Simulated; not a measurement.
# TiPd3: stress in a strained cell, part 2 of 2

TiPd3 is deformed so: equal xx and yy strain of +1 %. What stress and forces result, by LAPW, PAW and all-electron datasets made for the crystal?

DFT LDA; a database cell (COD). «Crystal datasets» are all-electron PAW datasets made for this crystal. The steps go on from the part before.

## 5. All-electron PAW on datasets made for the crystal

input.yaml reads:

```yaml
crystal:
  lattice:
    - [3.8582, 0.0, 0.0]
    - [0.0, 3.8582, 0.0]
    - [0.0, 0.0, 3.82]
  atoms:
    - { symbol: Ti, position: [0.0, 0.0, 0.0] }
    - { symbol: Pd, position: [0.0, 0.5, 0.5] }
    - { symbol: Pd, position: [0.5, 0.0, 0.5] }
    - { symbol: Pd, position: [0.5, 0.5, 0.0] }
kpoints:
  mp_grid: { grid: [11, 11, 11] }
scf:
  occupations: { method: fermi_dirac, width: 0.05 }
hamiltonian:
  xc: lda
  pseudopotentials: { kind: all_electron, datasets: crystal }
output:
  forces: true
  stress: true
  eigenvalues: true
  efg: { contact_densities: true }
```

The run is started by

```console
$ dft run input.yaml --threads 1 --pin off --max-ram 4096MiB --backend cpu --events-out ev --progress --plain --runs-dir out
```

The log of the run:

```text
hamiltonian.pseudopotentials.datasets: crystal makes datasets for this crystal and solves the spheres of its atoms anew in each pass: cutoff 280.0 eV, the density's 1120.0 eV; for an error of 0.50 meV an atom under PBE, 2.0 meV for the cell; an energy difference from a run of another recipe may be off by several times the error for the cell, under r2SCAN by more, where some 0.1 meV an atom stays at smaller errors; Ti in spheres of 1.355 Å, 4 of its electrons in bands, 8 on its site; Pd in spheres of 1.355 Å, 10 of its electrons in bands, 8 on its site; only band paths and densities of states list, in semicore columns, the levels of the semicore shells that are solved separately: 3s of Ti, 3p of Ti, 4s of Pd, 4p of Pd
band count auto-derived: 25 (N_el = 34.0; filled up to band 17; 21 by the electrons, moments and atoms)
Pd: output.efg is read without spin–orbit coupling, which moves field gradients at and beside such atoms by some per cent and up to a factor of two; PAW files take it under magnetization.noncollinear and magnetization.spin_orbit
Engine: dft
Pseudopotentials: kind: all_electron
Pseudopotential: Ti, paw, valence charge 12, recommended cutoff 280 eV (normal), Koelling and Harmon's equation, gaussian nucleus
Pseudopotential: Pd, paw, valence charge 18, recommended cutoff 280 eV (normal), Koelling and Harmon's equation, gaussian nucleus
Functional definition: SPW92
  exchange = slater_x
  correlation = pw_c
Crystal: 4 atoms, lattice volume = 56.863 Å³
Basis set: ecut = 280 eV, 619 PW (Γ)
Bands: 25, of which v1, the nominal top of the filled ones, is band 17 counted from 1 (16 counted from 0)
Symmetry: 16 space group operations
Space group: P4/mmm (ITA 123), of the structure as read, at distance tolerance 3.8e-5 Å
k-points: 126 of 1331
Non-local potential: Ti, projectors of the file, l = 0: 1, l = 1: 1, l = 2: 2
Non-local potential: Pd, projectors of the file, l = 0: 1, l = 1: 1, l = 2: 2
PAW form: soft (Blöchl's): semilocal exchange-correlation on the pseudo side does not see the compensation charge
PAW one-centre angular grid: Ti, 590 points (default); XC on its mesh's 1947 points in the sphere
PAW one-centre angular grid: Pd, 590 points (default); XC on its mesh's 1871 points in the sphere
Initial density: superposition of atomic densities (neutral atoms: chi_scale 0, normalization atom)
Initial wavefunctions: pseudopotential atomic-orbital guess
Functional: x = slater, c = lda
iter 1 solved again at ethr=3.47e-2 eV; its pass at ethr=1.00e-1 eV (dr2=1.18e1 eV) is discarded
SCF iter   1: F=—  HF=-434725.242439 eV  |F-HF|=—  |Δ(HF+E_count)|=         —  Δρ=1.43e-1  dr2=1.22e1  ethr=3.47e-2  ⟨swp⟩=2.0  Hψ=16740  notcnv=0
preconditioner: auto → Kerker (q_TF=auto, 2.504 Å⁻¹)  [metal: Δε(μ)=0.013 eV  Ē_g=6.289 eV  σ=0.050 eV  W_gap=0.07  n_scr=18 (ndim 8)  ℏωp=28.7 eV  f_vac=0.000  D(μ)=1.20/eV (n_scr^D=6)]
SCF iter   2: F=—  HF=-434723.152068 eV  |F-HF|=—  |Δ(HF+E_count)|=    2.09e0  Δρ=5.18e-2  dr2=1.78e0  ethr=3.47e-2  ⟨swp⟩=2.0  Hψ=6303  notcnv=0
SCF iter   3: F=—  HF=-434722.572698 eV  |F-HF|=—  |Δ(HF+E_count)|=   5.79e-1  Δρ=2.26e-2  dr2=3.34e-1  ethr=5.23e-3  ⟨swp⟩=3.1  Hψ=7309  notcnv=0
SCF iter   4: F=—  HF=-434722.493586 eV  |F-HF|=—  |Δ(HF+E_count)|=   7.91e-2  Δρ=8.60e-3  dr2=3.63e-2  ethr=9.82e-4  ⟨swp⟩=3.0  Hψ=7870  notcnv=1  defer=1
SCF iter   5: F=—  HF=-434722.548450 eV  |F-HF|=—  |Δ(HF+E_count)|=   5.49e-2  Δρ=8.41e-3  dr2=4.92e-2  ethr=1.07e-4  ⟨swp⟩=3.1  Hψ=6319  notcnv=0  defer=3
iter 6 solved again at ethr=2.37e-6 eV; its pass at ethr=1.07e-4 eV (dr2=8.07e-4 eV) is discarded
SCF iter   6: F=—  HF=-434722.549113 eV  |F-HF|=—  |Δ(HF+E_count)|=   6.63e-4  Δρ=1.02e-3  dr2=8.43e-4  ethr=2.37e-6  ⟨swp⟩=2.6  Hψ=13103  notcnv=0  defer=2
SCF iter   7: F=—  HF=-434722.549075 eV  |F-HF|=—  |Δ(HF+E_count)|=   3.75e-5  Δρ=5.89e-4  dr2=2.43e-4  ethr=2.37e-6  ⟨swp⟩=2.6  Hψ=5609  notcnv=0
SCF iter   8: F=—  HF=-434722.549031 eV  |F-HF|=—  |Δ(HF+E_count)|=   4.42e-5  Δρ=1.23e-4  dr2=7.68e-6  ethr=7.15e-7  ⟨swp⟩=2.4  Hψ=5556  notcnv=0
SCF iter   9: F=—  HF=-434722.549030 eV  |F-HF|=—  |Δ(HF+E_count)|=   1.15e-6  Δρ=4.11e-5  dr2=9.50e-7  ethr=2.26e-8  ⟨swp⟩=3.0  Hψ=6092  notcnv=0
SCF iter  10: F=-434722.549030 eV  HF=-434722.549030 eV  |F-HF|=7.74e-9  |Δ(HF+E_count)|=   3.20e-9  Δρ=6.44e-6  dr2=1.96e-8  ethr=2.79e-9  ⟨swp⟩=2.5  Hψ=5606  notcnv=0
SCF 1 converged in 10 iterations: F = -434722.549039 eV  dr2 = 1.96e-8
  Residual-converged pass: ⟨swp⟩=3.6  Hψ=7555  notcnv=0  max |occ|·‖R‖ = 6.6e-6 eV (tolerance 6.7e-6 eV)  dr2=2.07e-8  dr2_onsite=4.16e-9  max |Δocc| = 2.0e-9
SCF converged after 10 iterations
Free energy (F): -434722.549039 eV
Harris-Foulkes:  -434722.549039 eV  (|F-HF|=7.74e-9)
Internal energy: -434722.536954 eV  (E = F + TS)
E sigma→0 (E₀):  -434722.542996 eV
Entropy (-TS):   -0.012085 eV (-3.021 meV/atom)
Past the cutoff: the bands carry plane waves up to 1.75 times it, of which those up to 1.5 times it add -0.000499 eV an atom, each by itself; the spheres take 0.000325 eV an atom off the energy for waves past 1.75 times it
By the cutoff:   a pressure is off by up to 0.009 GPa (1.2 times the spheres' own share and the shells' term, over an atom's volume, and 0.004 GPa: a bound that held against runs at twice the plane waves)
Past the cutoffs: a stress includes 0.0021 GPa for waves and charges beyond them, in addition to the slope of what the spheres take
In the spheres:  the bands' charges fall short by 3.9e-7 e at most (sound up to 1e-3), those of shells solved beside the bands by 3.0e-6 e (sound up to 5e-4)
Fermi energy:    21.856620 eV
--- Per-component energies (eV) ---
  The terms above E_closure are by the made datasets' own strengths, without shells solved beside the bands.
--- Forces (eV/Å), atoms counted from 1 ---
  atom   1  Ti     0.00000000     0.00000000     0.00000000
  atom   2  Pd     0.00000000     0.00000000     0.00000000
  atom   3  Pd     0.00000000    -0.00000000    -0.00000000
  atom   4  Pd     0.00000000    -0.00000000    -0.00000000
  max |Σ_I F_I| component: 1.01e-28 eV/Å
--- Stress (GPa, compression-positive) ---
       -2.668624      -0.000000      -0.000000
       -0.000000      -2.668624      -0.000000
       -0.000000      -0.000000      -1.179174
  P = ⅓ Tr σ = -2.1721 GPa (-21.721 kbar)
  It holds what live shells' own plane waves past their cutoff add
--- PAW observables at the nuclei: V_zz in 10²¹ V/m², potentials from the cell's mean, atoms counted from 1 ---
  atom   1  Ti V_zz =    -0.059585   η = 0.0000   by run symmetry: allowed
            electrostatic potential = -2534.898314 V   contact ρ = 56472.736246 e/Å³
  atom   2  Pd V_zz =    -7.964018   η = 0.0664   by run symmetry: allowed
            electrostatic potential = -7251.226375 V   contact ρ = 862108.842191 e/Å³
  atom   3  Pd V_zz =    -7.964018   η = 0.0664   by run symmetry: allowed
            electrostatic potential = -7251.226375 V   contact ρ = 862108.842199 e/Å³
  atom   4  Pd V_zz =    -7.925751   η = 0.0000   by run symmetry: allowed
            electrostatic potential = -7251.258868 V   contact ρ = 862108.394447 e/Å³
--- Band table (eV; the first three rows and the last of 126) ---
  k-point 0: bands = ["13.5984", "15.2960", "15.5293", "15.5326", "15.7969", "15.8060", "15.8060", "18.3381", "18.3381", "18.4258", "19.9167", "20.0184", "20.7413", "21.1918", "21.2697", "21.2697", "23.0132", "23.0312", "23.6692", "23.7130", "23.7130", "24.2238"]
  k-point 1: bands = ["13.7047", "15.3593", "15.5768", "15.6114", "15.8356", "15.8657", "15.8657", "18.3693", "18.3693", "18.3693", "19.9295", "19.9485", "20.6725", "21.0046", "21.0046", "21.1920", "22.8977", "22.9623", "23.2559", "23.2559", "23.6640", "24.0570"]
  k-point 2: bands = ["14.0154", "15.5394", "15.7086", "15.8389", "15.9482", "16.0434", "16.0434", "18.2088", "18.4525", "18.4525", "19.7496", "19.9621", "20.3818", "20.3818", "20.4702", "21.1926", "22.3401", "22.7587", "22.7587", "22.8265", "23.3836", "23.6504"]
  k-point 125: bands = ["15.5187", "15.6438", "15.6896", "15.6908", "17.6693", "17.7104", "17.7672", "18.3695", "18.4530", "18.5001", "18.7387", "18.8444", "20.5188", "20.5402", "20.8545", "21.3671", "21.6696", "21.9968", "22.0087", "22.8114", "22.8254", "23.2724"]
```

Run time: 59 s. Hardware: 1 thread of Intel Xeon Platinum 8175M at 2.50GHz (Skylake/Cascade Lake), shared host; peak memory 1.2 GiB.

In short: pressure -2.17 GPa; no gap; Vzz Ti1 -0.06 (η = 0.00), Pd2 -7.96 (η = 0.07), Pd4 -7.93 (η = 0.00) (10²¹ V/m²).

## 6. Stress and forces compared

Stress (GPa, compression positive):

| method | xx | yy | zz | yz | xz | xy |
| --- | --- | --- | --- | --- | --- | --- |
| LAPW | -2.67 | -2.67 | -1.18 | 0.00 | 0.00 | 0.00 |
| PAW | -2.67 | -2.67 | -1.18 | 0.00 | 0.00 | 0.00 |
| crystal datasets | -2.67 | -2.67 | -1.18 | 0.00 | 0.00 | 0.00 |

```
          method  pressure (GPa)  Vzz Ti1 (10²¹ V/m²)  Vzz Pd2 (10²¹ V/m²)  Vzz Pd4 (10²¹ V/m²)  SCF cycles, by the record's count
            LAPW           -2.17                    –                    –                    –                                 16
             PAW           -2.17                -0.06                -8.00                -7.96                                  6
crystal datasets           -2.17                -0.06                -7.96                -7.93                                 10
```

## 7. Summary of results

The summary covers parts 1 to 2.

| quantity | value |
| --- | --- |
| pressure | LAPW -2.17, PAW -2.17, crystal datasets -2.17 GPa |
| largest shear or deviatoric stress (LAPW) | 0.99 GPa |

What this shows: The largest part of the stress beyond the pressure is 0.99 GPa in size, in the zz component; the atoms are carried along and not relaxed. No run of the undeformed cell stands beside it, so pressure and stress hold what the given cell had before the change, as far as its symmetry allows. PAW: stress within 0.01 GPa of LAPW. Crystal datasets: stress within 0.01 GPa of LAPW.
